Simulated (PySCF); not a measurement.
**aminodiethylborane (C₄H₁₂BN): NMR shifts**

What NMR shifts should aminodiethylborane (C₄H₁₂BN) (`CCB(N)CC`) show?

The runs use PySCF 2.14.0, with density-fitted response routines of our own; the level of theory stands in each step. All values are computed, except where a source is named. Atoms are numbered from 0 throughout.

## Step 1: The starting structure

18 atoms, charge 0, multiplicity 1; geometry from: GFN2-xTB.

Bonds of the start (Å): C0–C1 1.53, C1–B2 1.60, B2–N3 1.38, B2–C4 1.60, C4–C5 1.53, C0–H6 1.09, C0–H7 1.09, C0–H8 1.09, C1–H9 1.09, C1–H10 1.09, N3–H11 1.01, N3–H12 1.01, C4–H13 1.09, C4–H14 1.09, C5–H15 1.09, C5–H16 1.09, C5–H17 1.09.

## Step 2: Nuclear shieldings: PBE0/pcSseg-1

Job settings and geometry (Å):

```
{"job": {"kind": "nmr", "xc": "PBE0", "basis": "pcSseg-1"}, "charge": 0, "multiplicity": 1}
C      2.006916     0.545617    -0.531542
C      1.290805    -0.173148     0.618154
B     -0.125258    -0.773040     0.181289
N     -0.158362    -1.801049    -0.743128
C     -1.494229    -0.207389     0.775020
C     -1.716988     1.268856     0.427960
H      2.174759    -0.131307    -1.366840
H      2.971834     0.933351    -0.208277
H      1.407740     1.379960    -0.889086
H      1.943442    -0.976171     0.972399
H      1.190724     0.528642     1.448063
H     -1.008342    -2.221023    -1.080819
H      0.665418    -2.203345    -1.159131
H     -1.491012    -0.300664     1.864404
H     -2.354875    -0.779110     0.417537
H     -0.898482     1.876653     0.805461
H     -1.767684     1.400973    -0.650938
H     -2.645164     1.638511     0.861166
```

With the program's defaults for keys left out, this is: GIAO PBE0/pcSseg-1 NMR shielding, non-relativistic, gas phase.

What will the session give for the following? ¹³C shifts against TMS (PBE0/pcSseg-1, means over atoms taken as alike); ¹H shifts against TMS (PBE0/pcSseg-1, means over atoms taken as alike); ¹¹B shifts against BF3·OEt2 (PBE0/pcSseg-1); ¹⁵N shifts against NH3 (PBE0/pcSseg-1). Wanted: ¹³C shifts against TMS; ¹H shifts against TMS; ¹¹B shifts against BF3·OEt2; ¹⁵N shifts against NH3.

The runs gave:

| quantity | value |
| --- | --- |
| ¹³C shifts against TMS (PBE0/pcSseg-1, means over atoms taken as alike) | 16.4, 12.4 ppm |
| ¹H shifts against TMS (PBE0/pcSseg-1, means over atoms taken as alike) | 3.79, 1.02, 0.78 ppm |
| ¹¹B shifts against BF3·OEt2 (PBE0/pcSseg-1) | 44.8 ppm |
| ¹⁵N shifts against NH3 (PBE0/pcSseg-1) | 106.0 ppm |
| measured, and computed on the same scale | B2 δ 47.3, 44.8 ppm |

In words: At PBE0/pcSseg-1: The widest tensor belongs to N3: span 133 ppm, with a paramagnetic part of -156 ppm. The one measured ¹¹B shift is missed by -2.5 ppm (computed less measured, unscaled). Vibration, temperature and solvent are missing from the calculation, and it holds one conformer, so part of the miss against the measured shifts is not the functional's.

**Sources of the measured values.**

B. Wrackmeyer, Z. Naturforsch. B 2015 reports, for a solution: ¹¹B shift of B2 in C6D6 against BF3.OEt2 47.3 ppm.

Time and hardware: the PBE0/pcSseg-1 NMR shielding run behind this (18 atoms in its input) took 28 s (wall time) on one thread (processor not recorded).
